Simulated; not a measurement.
# RuO+ (doublet): the correlation ladder, def2-SVP

Aim: climb from Hartree-Fock through coupled cluster for RuO+ (doublet) at one geometry and basis, and see what each rung misses.

The runs use an electronic-structure code, Gaussian basis; def2-SVP, core rule «outside noble gas», up to 5 orbitals frozen.

The runs, in order: UHF; CCSD(T) on ROHF; CCSD(T) on UHF; CISD; CCSDT(Q) on ROHF; CCSDT(Q) on UHF.

9 further runs of the same task are left out: 4 for a known fault of the program, 3 that didn't finish, 2 set aside as unsound or not needed.

### Step 1. The geometry

The geometry is a PBE0/def2-TZVP stationary point (not a proven minimum). No spin-orbit coupling is included. Elements past krypton take def2 core potentials.

2 atoms, charge 1, spin multiplicity 2.

Atoms are counted from 1 here; the program's logs count them from 0.

Bond lengths: Ru1–O2 1.595 Å.

In the tables R marks a restricted open-shell determinant and U an unrestricted one; energies count from the table's Hartree-Fock row.

### Step 2. UHF

File in.yaml:

```yaml
crystal:
  periodic: [false, false, false]
  atoms:
    - {symbol: Ru, position_ang: [0.000000, 0.000000, 0.000000]}
    - {symbol: O, position_ang: [0.000000, 0.000000, 1.595400]}
basis:
  gaussian: {orbitals: def2-SVP}
total_charge: 1
magnetization: {spin_polarized: true, initial_magnetization: 1}
hamiltonian: {xc: hf}
output: {orbitals: {seedname: orbitals}}
```

Command:

```sh
$ dft run in.yaml --threads 1 --pin off --events-out ev --progress --plain --max-ram 2393MiB
```

Standard output (excerpt; [...] marks lines left out):

```text
Functional definition: HF
  name "HF"
  cite "Fock, Z. Phys. 61, 126 (1930) doi:10.1007/BF01340294"
  parent pbe
[...]
462 factors; integrals over basis functions are off by at most 1.2e-3 eV
[...]
mean field -4585.61277702 eV, -168.5181613156 hartree, gradient 2.2e-6 eV, S^2 1.835378; 34 other end points of the search recorded, 0 dependent functions left out
reference -4585.61277702 eV, -168.5181613156 hartree; 12, 11 occupied and 33, 34 virtual orbitals, 462 factors
Total energy: -4585.61277702 eV, -168.5181613156 hartree
```

Run time: 8.5 s. Hardware: 1 thread of Arm Neoverse V1, shared host.

From the report: ⟨S²⟩ of the determinant 1.835 (pure doublet: 0.75). The determinant is far from a pure spin state, so its energy mixes those of several spin states (harmless only where they are near-degenerate, as at dissociation).

### Step 3. CCSD(T) on ROHF

File in.yaml:

```yaml
crystal:
  periodic: [false, false, false]
  atoms:
    - {symbol: Ru, position_ang: [0.000000, 0.000000, 0.000000]}
    - {symbol: O, position_ang: [0.000000, 0.000000, 1.595400]}
basis:
  gaussian: {orbitals: def2-SVP}
total_charge: 1
magnetization: {spin_polarized: false, initial_magnetization: 1}
correlation: {method: ccsd_t, electrons: outside_noble_gas}
```

Same command.

Standard output (excerpt; [...] marks lines left out):

```text
Functional definition: HF
  name "HF"
  cite "Fock, Z. Phys. 61, 126 (1930) doi:10.1007/BF01340294"
  parent pbe
[...]
462 factors; integrals over basis functions are off by at most 1.2e-3 eV
[...]
mean field -4584.61218454 eV, -168.4813902202 hartree, gradient 1.5e-6 eV, S^2 0.750000; 25 other end points of the search recorded, 0 dependent functions left out
[...]
determinant -4584.61218454 eV, -168.4813902202 hartree, with singles and doubles -4595.40710464 eV, -168.8780962165 hartree
determinant -4584.06738701 eV, -168.4613692803 hartree, with singles and doubles -4594.30400983 eV, -168.8375582301 hartree
determinant -4584.01896986 eV, -168.4595899828 hartree, with singles and doubles -4594.28064815 eV, -168.8366997041 hartree
determinant -4583.57653865 eV, -168.4433309357 hartree, with singles and doubles -4594.62803013 eV, -168.8494657565 hartree
[...]
determinant -4582.25799915 eV, -168.3948755027 hartree, with singles and doubles -4593.35133613 eV, -168.8025481175 hartree
determinant -4581.47186524 eV, -168.3659856145 hartree, with singles and doubles -4591.57354079 eV, -168.7372153437 hartree
determinant -4581.34929719 eV, -168.3614813217 hartree, with singles and doubles -4591.43386873 eV, -168.7320824900 hartree
unrestricted determinant -4585.61277702 eV, -168.5181613156 hartree, S^2 1.8354
5 core orbitals not correlated: weight in the atoms' cores, before any rotation towards them, 0.987 or more for the frozen orbitals, at most 0.010 for the correlated occupied ones
reference -4584.61218454 eV, -168.4813902202 hartree; 7, 6 occupied and 33, 34 virtual orbitals, 462 factors
second order -11.78937890 eV of doubles, -0.04844274 eV of singles
cycle   1  -10.78939149 eV  change    5.5e-3 eV  update   3.0e-3
[...]
cycle  13  -10.79422858 eV  change    3.7e-6 eV  update   1.5e-5
perturbative correction -0.68430728 eV, -0.0251478285 hartree
Total energy: -4596.09072040 eV, -168.9032186326 hartree
```

It took 23 s on 1 thread of Arm Neoverse V1, shared host.

From the report: correlation -11.4785 eV; T1 0.042; largest double amplitude 0.10.

### Step 4. CCSD(T) on UHF

in.yaml, as its differences from that of step 3:

```diff
@@ -8,3 +8,3 @@
 total_charge: 1
-magnetization: {spin_polarized: false, initial_magnetization: 1}
+magnetization: {spin_polarized: true, initial_magnetization: 1}
 correlation: {method: ccsd_t, electrons: outside_noble_gas}
```

Same command.

Standard output (excerpt; [...] marks lines left out):

```text
Functional definition: HF
  name "HF"
  cite "Fock, Z. Phys. 61, 126 (1930) doi:10.1007/BF01340294"
  parent pbe
[...]
462 factors; integrals over basis functions are off by at most 1.2e-3 eV
[...]
mean field -4585.61277702 eV, -168.5181613156 hartree, gradient 2.4e-6 eV, S^2 1.835378; 88 other end points of the search recorded, 0 dependent functions left out
determinant -4585.61277702 eV, -168.5181613156 hartree, with singles and doubles -4595.10901388 eV, -168.8671415834 hartree
determinant -4585.61106467 eV, -168.5180983877 hartree, with singles and doubles -4595.05717308 eV, -168.8652364689 hartree
determinant -4585.59781284 eV, -168.5176113919 hartree, with singles and doubles -4595.20213649 eV, -168.8705637761 hartree
determinant -4585.57102209 eV, -168.5166268501 hartree, with singles and doubles -4595.06943653 eV, -168.8656871427 hartree
[...]
determinant -4585.20828265 eV, -168.5032964217 hartree, with singles and doubles -4595.40298282 eV, -168.8779447425 hartree
determinant -4585.02134176 eV, -168.4964264707 hartree, with singles and doubles -4595.45397754 eV, -168.8798187639 hartree
determinant -4584.79501710 eV, -168.4881091927 hartree, with singles and doubles -4595.41693582 eV, -168.8784575059 hartree
determinant -4584.74943903 eV, -168.4864342295 hartree, with singles and doubles -4595.43984948 eV, -168.8792995674 hartree
5 core orbitals not correlated: weight in the atoms' cores, before any rotation towards them, 0.987 or more for the frozen orbitals, at most 0.010 for the correlated occupied ones
reference -4584.74943903 eV, -168.4864342295 hartree; 7, 6 occupied and 33, 34 virtual orbitals, 462 factors
second order -11.69433459 eV of doubles, -0.00000000 eV of singles
cycle   1  -10.69040597 eV  change    4.5e-6 eV  update   4.3e-6
perturbative correction -0.67633916 eV, -0.0248550056 hartree
Total energy: -4596.11618415 eV, -168.9041544081 hartree
```

It took 78 s on 1 thread of Arm Neoverse V1, shared host.

From the report: ⟨S²⟩ of the determinant 0.790 (pure doublet: 0.75); correlation -11.3667 eV; T1 0.040; largest double amplitude 0.10.

### Step 5. CISD

File in.yaml:

```yaml
crystal:
  periodic: [false, false, false]
  atoms:
    - {symbol: Ru, position_ang: [0.000000, 0.000000, 0.000000]}
    - {symbol: O, position_ang: [0.000000, 0.000000, 1.595400]}
basis:
  gaussian: {orbitals: def2-SVP}
total_charge: 1
magnetization: {spin_polarized: false, initial_magnetization: 1}
correlation: {active_space: {ras: {orbitals: [6, 1, 33], electrons: 13, max_holes: 2, max_particles: 2}, fixed_orbitals: true}}
```

The command is unchanged.

Standard output (excerpt; [...] marks lines left out):

```text
Functional definition: HF
  name "HF"
  cite "Fock, Z. Phys. 61, 126 (1930) doi:10.1007/BF01340294"
  parent pbe
[...]
462 factors; integrals over basis functions are off by at most 1.2e-3 eV
[...]
mean field -4584.61218454 eV, -168.4813902202 hartree, gradient 1.5e-6 eV, S^2 0.750000; 22 other end points of the search recorded, 0 dependent functions left out
reference -4584.61218454 eV, -168.4813902202 hartree; 12, 11 occupied and 33, 34 virtual orbitals, 462 factors
state -4594.38480259 eV, -168.8405273093 hartree
Total energy: -4594.38480259 eV, -168.8405273093 hartree
```

Wall time 9 s (1 thread of Arm Neoverse V1, shared host).

From the report: 25,877 determinants.

### Step 6. CCSDT(Q) on ROHF

in.yaml, as its differences from that of step 5:

```diff
@@ -9,2 +9,2 @@
 magnetization: {spin_polarized: false, initial_magnetization: 1}
-correlation: {active_space: {ras: {orbitals: [6, 1, 33], electrons: 13, max_holes: 2, max_particles: 2}, fixed_orbitals: true}}
+correlation: {method: ccsdt_q, electrons: outside_noble_gas}
```

Launched as before.

Standard output (excerpt; [...] marks lines left out):

```text
Functional definition: HF
  name "HF"
  cite "Fock, Z. Phys. 61, 126 (1930) doi:10.1007/BF01340294"
  parent pbe
[...]
786 factors; integrals over basis functions are off by at most 1.0e-7 eV
[...]
mean field -4584.61231299 eV, -168.4813949407 hartree, gradient 1.3e-6 eV, S^2 0.750000; 25 other end points of the search recorded, 0 dependent functions left out
[...]
determinant -4584.61231299 eV, -168.4813949407 hartree, with singles and doubles -4595.40721860 eV, -168.8781004046 hartree
determinant -4584.06748437 eV, -168.4613728582 hartree, with singles and doubles -4594.30411376 eV, -168.8375620494 hartree
determinant -4584.01906832 eV, -168.4595936010 hartree, with singles and doubles -4594.28075136 eV, -168.8367034972 hartree
determinant -4583.57665611 eV, -168.4433352523 hartree, with singles and doubles -4594.62813151 eV, -168.8494694822 hartree
[...]
determinant -4582.25808537 eV, -168.3948786711 hartree, with singles and doubles -4593.35141409 eV, -168.8025509824 hartree
determinant -4581.47193979 eV, -168.3659883540 hartree, with singles and doubles -4591.57363265 eV, -168.7372187197 hartree
determinant -4581.34937446 eV, -168.3614841613 hartree, with singles and doubles -4591.43396452 eV, -168.7320860104 hartree
unrestricted determinant -4585.61288343 eV, -168.5181652260 hartree, S^2 1.8354
5 core orbitals not correlated: weight in the atoms' cores, before any rotation towards them, 0.987 or more for the frozen orbitals, at most 0.010 for the correlated occupied ones
reference -4584.61231299 eV, -168.4813949407 hartree; 7, 6 occupied and 33, 34 virtual orbitals, 786 factors
second order -11.78938339 eV of doubles, -0.04844253 eV of singles
cycle   1  -9.36257035 eV  change     2.5e0 eV  update   2.9e-1
[...]
cycle  42  -11.52523315 eV  change   -1.1e-9 eV  update   1.0e-6
perturbative correction -0.06519174 eV, -0.0023957523 hartree
Total energy: -4596.20273788 eV, -168.9073351991 hartree
```

Wall time 96 s (1 thread of Arm Neoverse V1, shared host); peak memory 0.66 GiB.

From the report: correlation -11.5904 eV; T1 0.037; largest double amplitude 0.12.

### Step 7. CCSDT(Q) on UHF

in.yaml, as its differences from that of step 6:

```diff
@@ -8,3 +8,3 @@
 total_charge: 1
-magnetization: {spin_polarized: false, initial_magnetization: 1}
+magnetization: {spin_polarized: true, initial_magnetization: 1}
 correlation: {method: ccsdt_q, electrons: outside_noble_gas}
```

The command is unchanged.

Standard output (excerpt; [...] marks lines left out):

```text
Functional definition: HF
  name "HF"
  cite "Fock, Z. Phys. 61, 126 (1930) doi:10.1007/BF01340294"
  parent pbe
[...]
786 factors; integrals over basis functions are off by at most 1.0e-7 eV
[...]
mean field -4585.61288343 eV, -168.5181652260 hartree, gradient 6.1e-6 eV, S^2 1.835369; 93 other end points of the search recorded, 0 dependent functions left out
determinant -4585.61288343 eV, -168.5181652260 hartree, with singles and doubles -4595.10913228 eV, -168.8671459344 hartree
determinant -4585.61117054 eV, -168.5181022785 hartree, with singles and doubles -4595.05727821 eV, -168.8652403326 hartree
determinant -4585.59792026 eV, -168.5176153398 hartree, with singles and doubles -4595.20225060 eV, -168.8705679698 hartree
determinant -4585.57112844 eV, -168.5166307583 hartree, with singles and doubles -4595.06954357 eV, -168.8656910763 hartree
[...]
determinant -4585.02146115 eV, -168.4964308581 hartree, with singles and doubles -4595.45409527 eV, -168.8798230905 hartree
determinant -4584.79514131 eV, -168.4881137573 hartree, with singles and doubles -4595.41705432 eV, -168.8784618605 hartree
determinant -4584.74956693 eV, -168.4864389299 hartree, with singles and doubles -4595.43996482 eV, -168.8793038060 hartree
5 core orbitals not correlated: weight in the atoms' cores, before any rotation towards them, 0.987 or more for the frozen orbitals, at most 0.010 for the correlated occupied ones
reference -4584.74956693 eV, -168.4864389299 hartree; 7, 6 occupied and 33, 34 virtual orbitals, 786 factors
second order -11.69433432 eV of doubles, -0.00000000 eV of singles
cycle   1  -9.31676252 eV  change     2.4e0 eV  update   2.8e-1
[...]
cycle  48  -11.41399068 eV  change   -1.6e-7 eV  update   9.4e-7
perturbative correction -0.10435278 eV, -0.0038348940 hartree
Total energy: -4596.26791040 eV, -168.9097302449 hartree
```

Run time: 3 min. Hardware: 1 thread of Arm Neoverse V1, shared host; peak memory 0.52 GiB.

From the report: ⟨S²⟩ of the determinant 0.790 (pure doublet: 0.75); correlation -11.5183 eV; T1 0.037; largest double amplitude 0.12.

### Step 8. The ladder

No level here is safe as a reference; RCCSDT(Q) serves as a yardstick only. Rows without a time come out of other runs: HF, MP2 and CCSD of CCSD(T), CCSDT of CCSDT(Q).

Differences are taken before rounding.

| method | energy from the lowest RHF (meV) | from RCCSDT(Q) (meV) | time |
| --- | --- | --- | --- |
| RHF | 0.0 | +11590.6 |  |
| RMP2 | -11837.8 | -247.3 |  |
| UMP2 | -11831.6 | -241.0 |  |
| RCCSD | -10794.2 | +796.3 |  |
| UCCSD | -10827.7 | +762.9 |  |
| RCCSD(T) | -11478.5 | +112.0 | 23 s |
| UCCSD(T) | -11504.0 | +86.6 | 78 s |
| RCCSDT | -11525.4 | +65.2 |  |
| UCCSDT | -11551.4 | +39.2 |  |
| RCCSDT(Q) | -11590.6 | 0 | 96 s |
| UCCSDT(Q) | -11655.7 | -65.2 | 3 min |

Not comparable, so not listed: CISD (they don't share determinant, frozen orbitals or solution with the rows shown, or repeat one).

Left out of the table: UHF (another determinant or state than the rows shown).

### Step 9. Summary of results

```
                      quantity        value
RCCSDT(Q) below the RHF energy  -11.5906 eV
           RMP2 from RCCSDT(Q)   -247.3 meV
           UMP2 from RCCSDT(Q)   -241.0 meV
          RCCSD from RCCSDT(Q)   +796.3 meV
       RCCSD(T) from RCCSDT(Q)   +112.0 meV
       UCCSD(T) from RCCSDT(Q)    +86.6 meV
      UCCSDT(Q) from RCCSDT(Q)    -65.2 meV
                 T1 diagnostic        0.042
```

RCCSD(T) misses by +112.0 meV, 1.0 % of the correlation energy. CCSD(T) misses by +112.0 meV on the restricted determinant and by +86.6 meV on the unrestricted one; the two need not hold the same state or core. Coupled cluster took another determinant than the lowest Hartree-Fock one. Warnings: spin contamination; coupled cluster took another determinant than the lowest.
